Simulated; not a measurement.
# Hg2H2Pd: a trial structure relaxed, part 4 of 4

Aim: relax a trial structure of Hg2H2Pd and see where it ends.

DFT PBE, scalar-relativistic, plane waves, PAW. Earlier steps stand in the parts before.

### 6 Changing settings: xc_grid 4, xc revpbe, ecutwfc left out

Contents of input.yaml:

```yaml
crystal:
  lattice:
    - [3.2077400178, 0.0, 0.0]
    - [-1.6038700089, 2.7779843441, 0.0]
    - [0.0, 0.0, 9.0736597805]
  atoms:
    - { symbol: Hg, position: [0.6666666667, 0.3333333333, 0.7645076568] }
    - { symbol: Hg, position: [0.3333333333, 0.6666666667, 0.2354923432] }
    - { symbol: H, position: [0.6666666667, 0.3333333333, 0.5781311042] }
    - { symbol: H, position: [0.3333333333, 0.6666666667, 0.4218688958] }
    - { symbol: Pd, position: [0.0, 0.0, 0.0] }
basis:
  xc_grid: 4
kpoints:
  mp_grid: { grid: [12, 12, 6] }
hamiltonian:
  xc: revpbe
scf:
  occupations: { method: gaussian, width: 0.1 }
output:
  forces: true
  eigenvalues: true
  stress: true
```

The run is started by

```console
dft run input.yaml --threads 1 --pin off --max-ram 2560MiB --backend cpu --events-out ev --progress --plain --runs-dir out
```

Log, cut to the lines that bear on the results:

```text
Warning: RAYON_NUM_THREADS=1 ignored (pool sized by the plan → 1); use --threads N
[...]
Pseudopotentials: kind: paw
Pseudopotential: Hg, paw, valence charge 20, recommended cutoff 420 eV (normal), Hg.paw
Pseudopotential: H, paw, valence charge 1, recommended cutoff 420 eV (normal), H.paw
Pseudopotential: Pd, paw, valence charge 18, recommended cutoff 420 eV (normal), Pd.paw
Functional definition: revPBE
[...]
Crystal: 5 atoms, lattice volume = 80.856 Å³
[...]
  atom   2  Hg    -0.00000000    -0.00000000     0.09733958
  atom   3  H      0.00000000    -0.00000000     0.00780617
  atom   4  H     -0.00000000     0.00000000    -0.00780617
  atom   5  Pd    -0.00000000    -0.00000000     0.00000000
[...]
--- Stress (GPa, compression-positive) ---
        1.982199      -0.000000      -0.000000
       -0.000000       1.982199      -0.000000
       -0.000000      -0.000000       1.891850
  P = ⅓ Tr σ = 1.9521 GPa (19.521 kbar)
--- Band table (eV; the first three rows and the last of 100) ---
[...]
```

Wall time 6.2 s (1 thread of Intel Xeon 6975P-C (Granite Rapids), shared host); peak memory 0.65 GiB.

```tsv
run	ending	energy change	pressure (GPa)	gap (eV)	force (eV/Å)	cycles	time
step 5	converged	-	0.0	0.00	0.00	-	2.9 min
variant	converged	not comparable	2.0	0.00	0.10	7	6.2 s
```

Total energies don't compare across a change of functional; the pressure goes from 0.0 to 2.0 GPa and the largest force goes from 0.00 to 0.10 eV/Å. The numerical grids changed too.

### 7 Second relaxation, mesh chosen anew

Contents of input.yaml:

```yaml
crystal:
  lattice:
    - [3.2077400178, 0.0, 0.0]
    - [-1.6038700089, 2.7779843441, 0.0]
    - [0.0, 0.0, 9.0736597805]
  atoms:
    - { symbol: Hg, position: [0.6666666667, 0.3333333333, 0.7645076568] }
    - { symbol: Hg, position: [0.3333333333, 0.6666666667, 0.2354923432] }
    - { symbol: H, position: [0.6666666667, 0.3333333333, 0.5781311042] }
    - { symbol: H, position: [0.3333333333, 0.6666666667, 0.4218688958] }
    - { symbol: Pd, position: [0.0, 0.0, 0.0] }
basis:
  ecutwfc: 420
kpoints:
  mp_grid: { grid: [12, 12, 4] }
hamiltonian:
  xc: pbe
scf:
  occupations: { method: gaussian, width: 0.1 }
output:
  forces: true
  stress: true
  eigenvalues: true
  write_density: true
  write_potential: true
  elf: true
  volumetric_format: npy
relax:
  adjacent_minimum: "off"
  f_tol: 0.01
  max_steps: 80
  cell: { stress_tol: 0.05 }
```

The run is started by

```console
dft run input.yaml --threads 1 --pin off --max-ram 2560MiB --backend cpu --events-out ev --progress --plain --runs-dir out
```

Log:

```text
Warning: RAYON_NUM_THREADS=1 ignored (pool sized by the plan → 1); use --threads N
Engine: dft, x86_64-unknown-linux-gnu
Pseudopotentials: kind: paw
Pseudopotential: Hg, paw, valence charge 20, recommended cutoff 420 eV (normal), Hg.paw
Pseudopotential: H, paw, valence charge 1, recommended cutoff 420 eV (normal), H.paw
Pseudopotential: Pd, paw, valence charge 18, recommended cutoff 420 eV (normal), Pd.paw
Functional definition: PBE
  parameter kappa = 0.804
  parameter beta = 0.06672455060314922
  exchange = pbe_x(kappa = kappa, mu = beta*pi^2/3)
  correlation = pbe_c(beta = beta)
Crystal: 5 atoms, lattice volume = 80.856 Å³
Basis set: ecut = 420 eV, 1615 PW (Γ), exchange–correlation on 48×48×128 points (8 copies of the dense FFT grid, shifted against one another)
Bands: 36, of which v1, the nominal top of the filled ones, is band 30 counted from 1 (29 counted from 0)
Symmetry: 12 space group operations
Space group: P-3m1 (ITA 164), of the structure as read, at distance tolerance 4.3e-5 Å
k-points: 69 of 576
Non-local potential: Hg, projectors of the file, l = 0: 3, l = 1: 2, l = 2: 2, l = 3: 1
Non-local potential: H, projectors of the file, l = 0: 2, l = 1: 1
Non-local potential: Pd, projectors of the file, l = 0: 2, l = 1: 2, l = 2: 2, l = 3: 1
PAW form: soft (Blöchl's): semilocal exchange-correlation on the pseudo side does not see the compensation charge
PAW one-centre angular grid: Hg, 590 points (default); XC on 64 Gauss nodes
PAW one-centre angular grid: H, 110 points (default); XC on 64 Gauss nodes
PAW one-centre angular grid: Pd, 590 points (default); XC on 64 Gauss nodes
Initial density: superposition of atomic densities (neutral atoms: chi_scale 0, normalization atom), corrected by the library's trained network
Initial wavefunctions: pseudopotential atomic-orbital guess
Functional: x = pbe(κ = 0.804, μ = 0.2195149727645171), c = pbe(β = 0.06672455060314922)
SCF iter   1: F=—  HF=-34629.991608 eV  |F-HF|=—  |Δ(HF+E_count)|=         —  Δρ=4.73e-3  dr2=5.08e-2  ethr=1.77e-3  ⟨swp⟩=5.8  Hψ=9320  notcnv=0  defer=17
preconditioner: auto → LDOS  [metal: Δε(μ)=0.023 eV  Ē_g=10.252 eV  σ=0.100 eV  W_gap=0.13  n_scr=24 (ndim 8)  ℏωp=24.8 eV  f_vac=0.098  D(μ)=1.62/eV (n_scr^D=4)  β→1.0]
SCF iter   2: F=—  HF=-34629.990918 eV  |F-HF|=—  |Δ(HF+E_count)|=   6.90e-4  Δρ=2.89e-3  dr2=5.72e-3  ethr=8.46e-5  ⟨swp⟩=2.6  Hψ=4516  notcnv=0  defer=37
SCF iter   3: F=—  HF=-34629.989984 eV  |F-HF|=—  |Δ(HF+E_count)|=   9.34e-4  Δρ=1.03e-3  dr2=1.58e-3  ethr=9.53e-6  ⟨swp⟩=2.0  Hψ=4221  notcnv=0  defer=37
SCF iter   4: F=—  HF=-34629.989826 eV  |F-HF|=—  |Δ(HF+E_count)|=   1.58e-4  Δρ=2.21e-4  dr2=1.05e-4  ethr=2.63e-6  ⟨swp⟩=2.1  Hψ=2830  notcnv=0  defer=37
SCF iter   5: F=—  HF=-34629.989813 eV  |F-HF|=—  |Δ(HF+E_count)|=   1.32e-5  Δρ=6.81e-5  dr2=3.64e-6  ethr=1.74e-7  ⟨swp⟩=2.5  Hψ=3543  notcnv=0  defer=37
SCF iter   6: F=—  HF=-34629.989817 eV  |F-HF|=—  |Δ(HF+E_count)|=   3.63e-6  Δρ=2.34e-5  dr2=3.30e-7  ethr=6.07e-9  ⟨swp⟩=2.1  Hψ=3791  notcnv=0  defer=37
SCF iter   7: F=-34629.989817 eV  HF=-34629.989817 eV  |F-HF|=2.12e-9  |Δ(HF+E_count)|=   3.72e-8  Δρ=6.52e-6  dr2=2.39e-8  ethr=1.67e-10  ⟨swp⟩=12.9  Hψ=16349  notcnv=0
SCF 1 converged in 7 iterations: F = -34629.989817 eV  dr2 = 2.39e-8
relax step   1: F+E_penalty+E_count = -34629.98981656 eV  Δ(F+E_penalty+E_count) = +0.000e0 eV  max|allowed force component| = 6.502e-3 eV/Å  Δτ_max = 0.0000 Å  P = -0.024 GPa  Ω = 80.856 Å³  (7 SCF iters, dr2 threshold 1.00e-7 eV, accepted)
Crystal: 5 atoms, lattice volume = 80.959 Å³
Initial density: handed on by an earlier stage of this run
Initial wavefunctions: those handed on with the density
iter 1 solved again at ethr=2.74e-7 eV; its pass at ethr=3.10e-3 eV (dr2=1.64e-4 eV) is discarded
SCF iter   1: F=—  HF=-34629.989891 eV  |F-HF|=—  |Δ(HF+E_count)|=         —  Δρ=3.26e-4  dr2=9.03e-5  ethr=2.74e-7  ⟨swp⟩=2.9  Hψ=10809  notcnv=0
preconditioner: auto → LDOS  [metal: Δε(μ)=0.022 eV  Ē_g=10.264 eV  σ=0.100 eV  W_gap=0.12  n_scr=24 (ndim 8)  ℏωp=24.8 eV  f_vac=0.094  D(μ)=1.33/eV (n_scr^D=4)  β→1.0]
SCF iter   2: F=—  HF=-34629.989888 eV  |F-HF|=—  |Δ(HF+E_count)|=   3.04e-6  Δρ=1.86e-4  dr2=2.54e-5  ethr=1.50e-7  ⟨swp⟩=2.0  Hψ=3879  notcnv=0
SCF iter   3: F=—  HF=-34629.989880 eV  |F-HF|=—  |Δ(HF+E_count)|=   8.45e-6  Δρ=8.09e-5  dr2=5.45e-6  ethr=4.24e-8  ⟨swp⟩=2.0  Hψ=4425  notcnv=0
SCF iter   4: F=—  HF=-34629.989878 eV  |F-HF|=—  |Δ(HF+E_count)|=   1.28e-6  Δρ=2.12e-5  dr2=3.84e-7  ethr=9.09e-9  ⟨swp⟩=2.4  Hψ=3760  notcnv=0
SCF iter   5: F=-34629.989878 eV  HF=-34629.989878 eV  |F-HF|=4.31e-9  |Δ(HF+E_count)|=   7.84e-8  Δρ=2.77e-6  dr2=5.88e-9  ethr=1.36e-10  ⟨swp⟩=8.2  Hψ=14312  notcnv=0
SCF 2 converged in 5 iterations: F = -34629.989878 eV  dr2 = 5.88e-9
relax step   2: F+E_penalty+E_count = -34629.98987835 eV  Δ(F+E_penalty+E_count) = -6.179e-5 eV  max|allowed force component| = 7.813e-3 eV/Å  Δτ_max = 0.0022 Å  P = +0.017 GPa  Ω = 80.959 Å³  energy of the carried Pulay correction = -5.050e-5 eV  (5 SCF iters, dr2 threshold 8.16e-8 eV, accepted)
Initial wavefunctions: pseudopotential atomic-orbital guess (no wavefunctions were taken with the density)
iter 1 solved again at ethr=7.93e-8 eV; its pass at ethr=3.10e-3 eV (dr2=4.76e-5 eV) is discarded
SCF iter   1: F=—  HF=-34629.989822 eV  |F-HF|=—  |Δ(HF+E_count)|=         —  Δρ=7.90e-5  dr2=1.15e-7  ethr=7.93e-8  ⟨swp⟩=3.1  Hψ=15546  notcnv=0
preconditioner: auto → LDOS  [metal: Δε(μ)=0.018 eV  Ē_g=10.263 eV  σ=0.100 eV  W_gap=0.10  n_scr=24 (ndim 8)  ℏωp=24.8 eV  f_vac=0.094  D(μ)=1.35/eV (n_scr^D=4)  β→1.0]
SCF iter   2: F=—  HF=-34629.989920 eV  |F-HF|=—  |Δ(HF+E_count)|=   9.79e-5  Δρ=3.64e-6  dr2=1.11e-8  ethr=1.92e-10  ⟨swp⟩=2.0  Hψ=3953  notcnv=0
SCF iter   3: F=—  HF=-34629.989920 eV  |F-HF|=—  |Δ(HF+E_count)|=  4.00e-10  Δρ=3.41e-6  dr2=1.04e-8  ethr=1.84e-11  ⟨swp⟩=2.0  Hψ=4357  notcnv=0
SCF iter   4: F=—  HF=-34629.989920 eV  |F-HF|=—  |Δ(HF+E_count)|=   1.99e-9  Δρ=1.15e-6  dr2=1.26e-9  ethr=1.73e-11  ⟨swp⟩=2.6  Hψ=3745  notcnv=0
SCF iter   5: F=-34629.989920 eV  HF=-34629.989920 eV  |F-HF|=4.37e-11  |Δ(HF+E_count)|=  3.06e-10  Δρ=2.48e-7  dr2=4.70e-11  ethr=1.00e-12  ⟨swp⟩=5.2  Hψ=12789  notcnv=0
SCF 3 converged in 5 iterations: F = -34629.989920 eV  dr2 = 4.70e-11
relax step   3: F+E_penalty+E_count = -34629.98991986 eV  Δ(F+E_penalty+E_count) = -4.151e-5 eV  max|allowed force component| = 7.823e-3 eV/Å  Δτ_max = 0.0000 Å  P = +0.018 GPa  Ω = 80.959 Å³  stress off target by 2.28e-2 GPa  SCF on the basis re-selected at this cell (its energy is not comparable with the rows above)  (5 SCF iters)
basis re-selected at this cell: Δ(F+E_penalty+E_count) = -4.151e-5 eV, ΔP = +0.000 GPa vs the last step (what re-selecting the basis moved, of the pressure what is left beyond the Pulay correction that the steps carried, after the strain that the cell walked since its last selection, with what the two solves' SCF thresholds leave and, on support functions, any second-order correction that the steps lacked; it is no measure of the basis error at this ecutwfc). This SCF's stress stands 2.28e-2 GPa from its target on what of the cell is left free (relax.cell.stress_tol is 5.00e-2 GPa) and its largest allowed force component is 7.82e-3 eV/Å (relax.f_tol is 1.00e-2 eV/Å): within both
SCF converged after 5 iterations
Free energy (F): -34629.989920 eV
Harris-Foulkes:  -34629.989920 eV  (|F-HF|=4.37e-11)
Internal energy: -34629.983171 eV  (E = F + TS)
E sigma→0 (E₀):  -34629.986546 eV
Entropy (-TS):   -0.006748 eV (-1.350 meV/atom)
Fermi energy:    11.571294 eV
--- Per-component energies (eV) ---
  E_band       = -1183.498956
  E_kinetic    = 1745.948572
  E_local      = -10837.612893  (includes V_loc(G=0)·N_el)
  E_nonlocal   = 362.979540
  E_hartree    = 4757.865228
  E_xc         = -626.709626
  E_vxc        = -758.415873  (∫ρ·V_xc dr)
  E_paw        = -23639.104807  (= ΣΔE_a)
  E_vpaw       = -1212.128207  (= ΣTr[D̂ρ^β])
  E_aug_tail   = 0.000026  (compensation charges beyond the density's cutoff)
  E_ewald      = -6393.349211
  E_smearing   = -0.006748  (= −TS)
  E_closure    = -0.000000  (closes the sum)
  Σ components = -34629.989920   (vs F -34629.989920, Δ=0.00e0)
--- Forces (eV/Å), atoms counted from 1 ---
  atom   1  Hg     0.00000000    -0.00000000    -0.00782265
  atom   2  Hg    -0.00000000     0.00000000     0.00782265
  atom   3  H     -0.00000000     0.00000000     0.00145145
  atom   4  H      0.00000000    -0.00000000    -0.00145145
  atom   5  Pd     0.00000000     0.00000000     0.00000000
  max |Σ_I F_I| component: 4.63e-18 eV/Å
--- Stress (GPa, compression-positive) ---
        0.015280      -0.000000       0.000000
       -0.000000       0.015280       0.000000
        0.000000       0.000000       0.022803
  P = ⅓ Tr σ = 0.0178 GPa (0.178 kbar)
--- Band table (eV; the first three rows and the last of 69) ---
  k-point 0: bands = ["-103.5265", "-103.5265", "-72.3322", "-52.0046", "-52.0044", "-51.9275", "-51.9275", "-51.9274", "-51.9274", "-38.2068", "-37.9862", "-37.9862", "2.9300", "3.2630", "3.3782", "4.2521", "4.3687", "4.3687", "4.4294", "4.4294", "4.8695", "4.8695", "4.9993", "4.9993", "6.6491", "8.9323", "9.5061", "9.5061", "10.0180", "10.0180", "11.0257", "14.6080", "19.2550", "23.0537", "24.4175", "24.8205"]
  k-point 1: bands = ["-103.5265", "-103.5265", "-72.3322", "-52.0046", "-52.0044", "-51.9274", "-51.9274", "-51.9274", "-51.9274", "-38.2068", "-37.9862", "-37.9862", "3.0383", "3.2620", "3.3875", "3.9613", "4.3687", "4.3687", "4.4295", "4.4295", "4.8704", "4.8704", "4.9982", "4.9982", "7.1163", "8.9379", "9.5062", "9.5062", "10.0182", "10.0182", "10.2806", "15.5795", "18.7804", "22.5493", "24.1721", "24.5340"]
  k-point 2: bands = ["-103.5265", "-103.5265", "-72.3322", "-52.0046", "-52.0044", "-51.9275", "-51.9275", "-51.9274", "-51.9274", "-38.2069", "-37.9862", "-37.9862", "3.2097", "3.2626", "3.4851", "3.5526", "4.3688", "4.3688", "4.4295", "4.4295", "4.8712", "4.8712", "4.9971", "4.9971", "7.7102", "8.9720", "9.4656", "9.5062", "9.5062", "10.0184", "10.0184", "17.2717", "17.4176", "22.1436", "23.9220", "24.5498"]
  k-point 68: bands = ["-103.5256", "-103.5256", "-72.3279", "-52.0014", "-52.0014", "-51.9473", "-51.9472", "-51.9471", "-51.9471", "-38.2000", "-38.0238", "-38.0238", "3.7766", "3.7766", "4.1403", "4.2854", "4.2854", "4.4108", "4.6131", "4.6269", "4.6366", "4.6366", "8.3815", "8.3815", "9.3070", "9.3070", "9.6025", "9.6025", "9.6566", "13.0534", "13.0534", "13.6358", "13.7281", "15.5578", "15.5578", "18.4949"]
--- Relaxed structure (2 steps of the walk, 2 accepted, 1 SCFs on fresh bases) ---
  F+E_penalty+E_count = -34629.98991986 eV   max|allowed force component| = 7.823e-3 eV/Å   (the final SCF, on the basis selected at the relaxed cell)
  cell:  # Å, volume = 80.9595 Å³
    - [3.212709439693049, 6.095713501477205e-33, -9.417911468664613e-20]
    - [-1.6063547198465244, 2.78228798975225, 4.708955734332042e-20]
    - [-2.66402277105111e-19, 8.621401691749928e-33, 9.05720335358876]
  atoms:
    - { symbol: Hg, position: [0.6666666666666665, 0.33333333333333326, 0.7647489695627012] }
    - { symbol: Hg, position: [0.33333333333333326, 0.6666666666666665, 0.23525103043729872] }
    - { symbol: H, position: [0.6666666666666665, 0.33333333333333326, 0.5781085238125341] }
    - { symbol: H, position: [0.33333333333333326, 0.6666666666666665, 0.4218914761874657] }
    - { symbol: Pd, position: [2.525446658719188e-35, 1.8487552659875045e-35, -5.974448010578593e-22] }
```

It took 15 s on 1 thread of Intel Xeon 6975P-C (Granite Rapids), shared host; peak memory 0.54 GiB.

Step by step:

```csv
step,E - E(step 1) (eV/cell),largest force component (eV/Å),pressure (GPa),volume (Å³)
1,0.0000,0.0065,-0.02,80.86
2,-0.0001,0.0078,0.02,80.96
3,-0.0001,0.0078,0.02,80.96
```

Step 1 is the start. Step 3 repeats the geometry before it on a plane-wave basis chosen anew for that cell, so its energy need not be comparable with the rows above.

|  | before | after | change |
| --- | --- | --- | --- |
| a (Å) | 3.208 | 3.213 | +0.2 % |
| b (Å) | 3.208 | 3.213 | +0.2 % |
| c (Å) | 9.074 | 9.057 | -0.2 % |
| volume (Å³/atom) | 16.17 | 16.19 | +0.1 % |
| shortest distance (Å) | 1.691 | 1.690 | 0.0 % |
| space group (0.01 Å) | P-3m1 | P-3m1 | same |

Forces and stress were held to the start's 12 operations: a distortion of lower symmetry was not tested.

Density in a lattice plane of the grid's cell (edges 3.21 and 9.06 Å, at 0.333 of the third edge), which holds Hg and H.

Ten even steps from '0' (0.03 e/Å³) to '9' (14.47 e/Å³):
```
00000000
00000000
00000110
00003762
00004982
00001331
00000000
00000000
00000000
00000000
00000000
00000000
00000000
00000000
00000000
00000000
00000000
00000000
00000000
00000000
```
Columns run along the first of these edges and rows up along the second, over one cell in 8 and 20 even steps from the bottom left corner. Atoms in the plane (fractional): Hg at (0.67, 0.76), H at (0.67, 0.58).

ELF in the same plane.

Ten even steps from ' ' (0.02) to '@' (1.00):
```
..::::....::::..
........::::::::
......::------::
::....--==++++==
--....--++****==
::....--======--
::  ..::--------
--    ++%%@@@@%%
..    ==@@@@@@%%
        ==%%##::
..++==..        
--++++::        
::::::::      ..
::----::..    ..
------::..    ::
::----::..    ..
..::::....  ....
................
..::::..........
::----..........
```
Columns run along the first of these edges and rows up along the second, over one cell in 8 and 20 even steps from the bottom left corner. Atoms in the plane (fractional): Hg at (0.67, 0.76), H at (0.67, 0.58).

Both are smooth fields of the valence electrons: close to the nuclei they are not physical.

Outside the cores ELF peaks at 1.00 at H.

### 8 What came out

This closing draws on all 4 parts. Changes of volume or cell count from the first structure of part 1.

| quantity | value |
| --- | --- |
| symmetry at the end (tolerance 0.05 Å) | space group P-3m1 (No. 164) |
| conventional cell | a = 3.213 Å, b = 3.213 Å, c = 9.057 Å, α = 90.00°, β = 90.00°, γ = 120.00° |
| volume | 16.19 Å³/atom |
| energy over the elements (uncorrected; H, N, O, F and Cl as molecules) | +0.30 eV/atom |
| gap on the mesh | none (metal) |

What this shows: The space group P-3m1 (No. 164) is kept, and the volume per atom grows by 8.7 % from the first guess. The formation energy is positive, so the separate elements lie lower. No finished test with a distortion of lower symmetry is shown, so the end may be a saddle point. The runs treat Hg without spin-orbit coupling. Other magnetic orders were not searched.
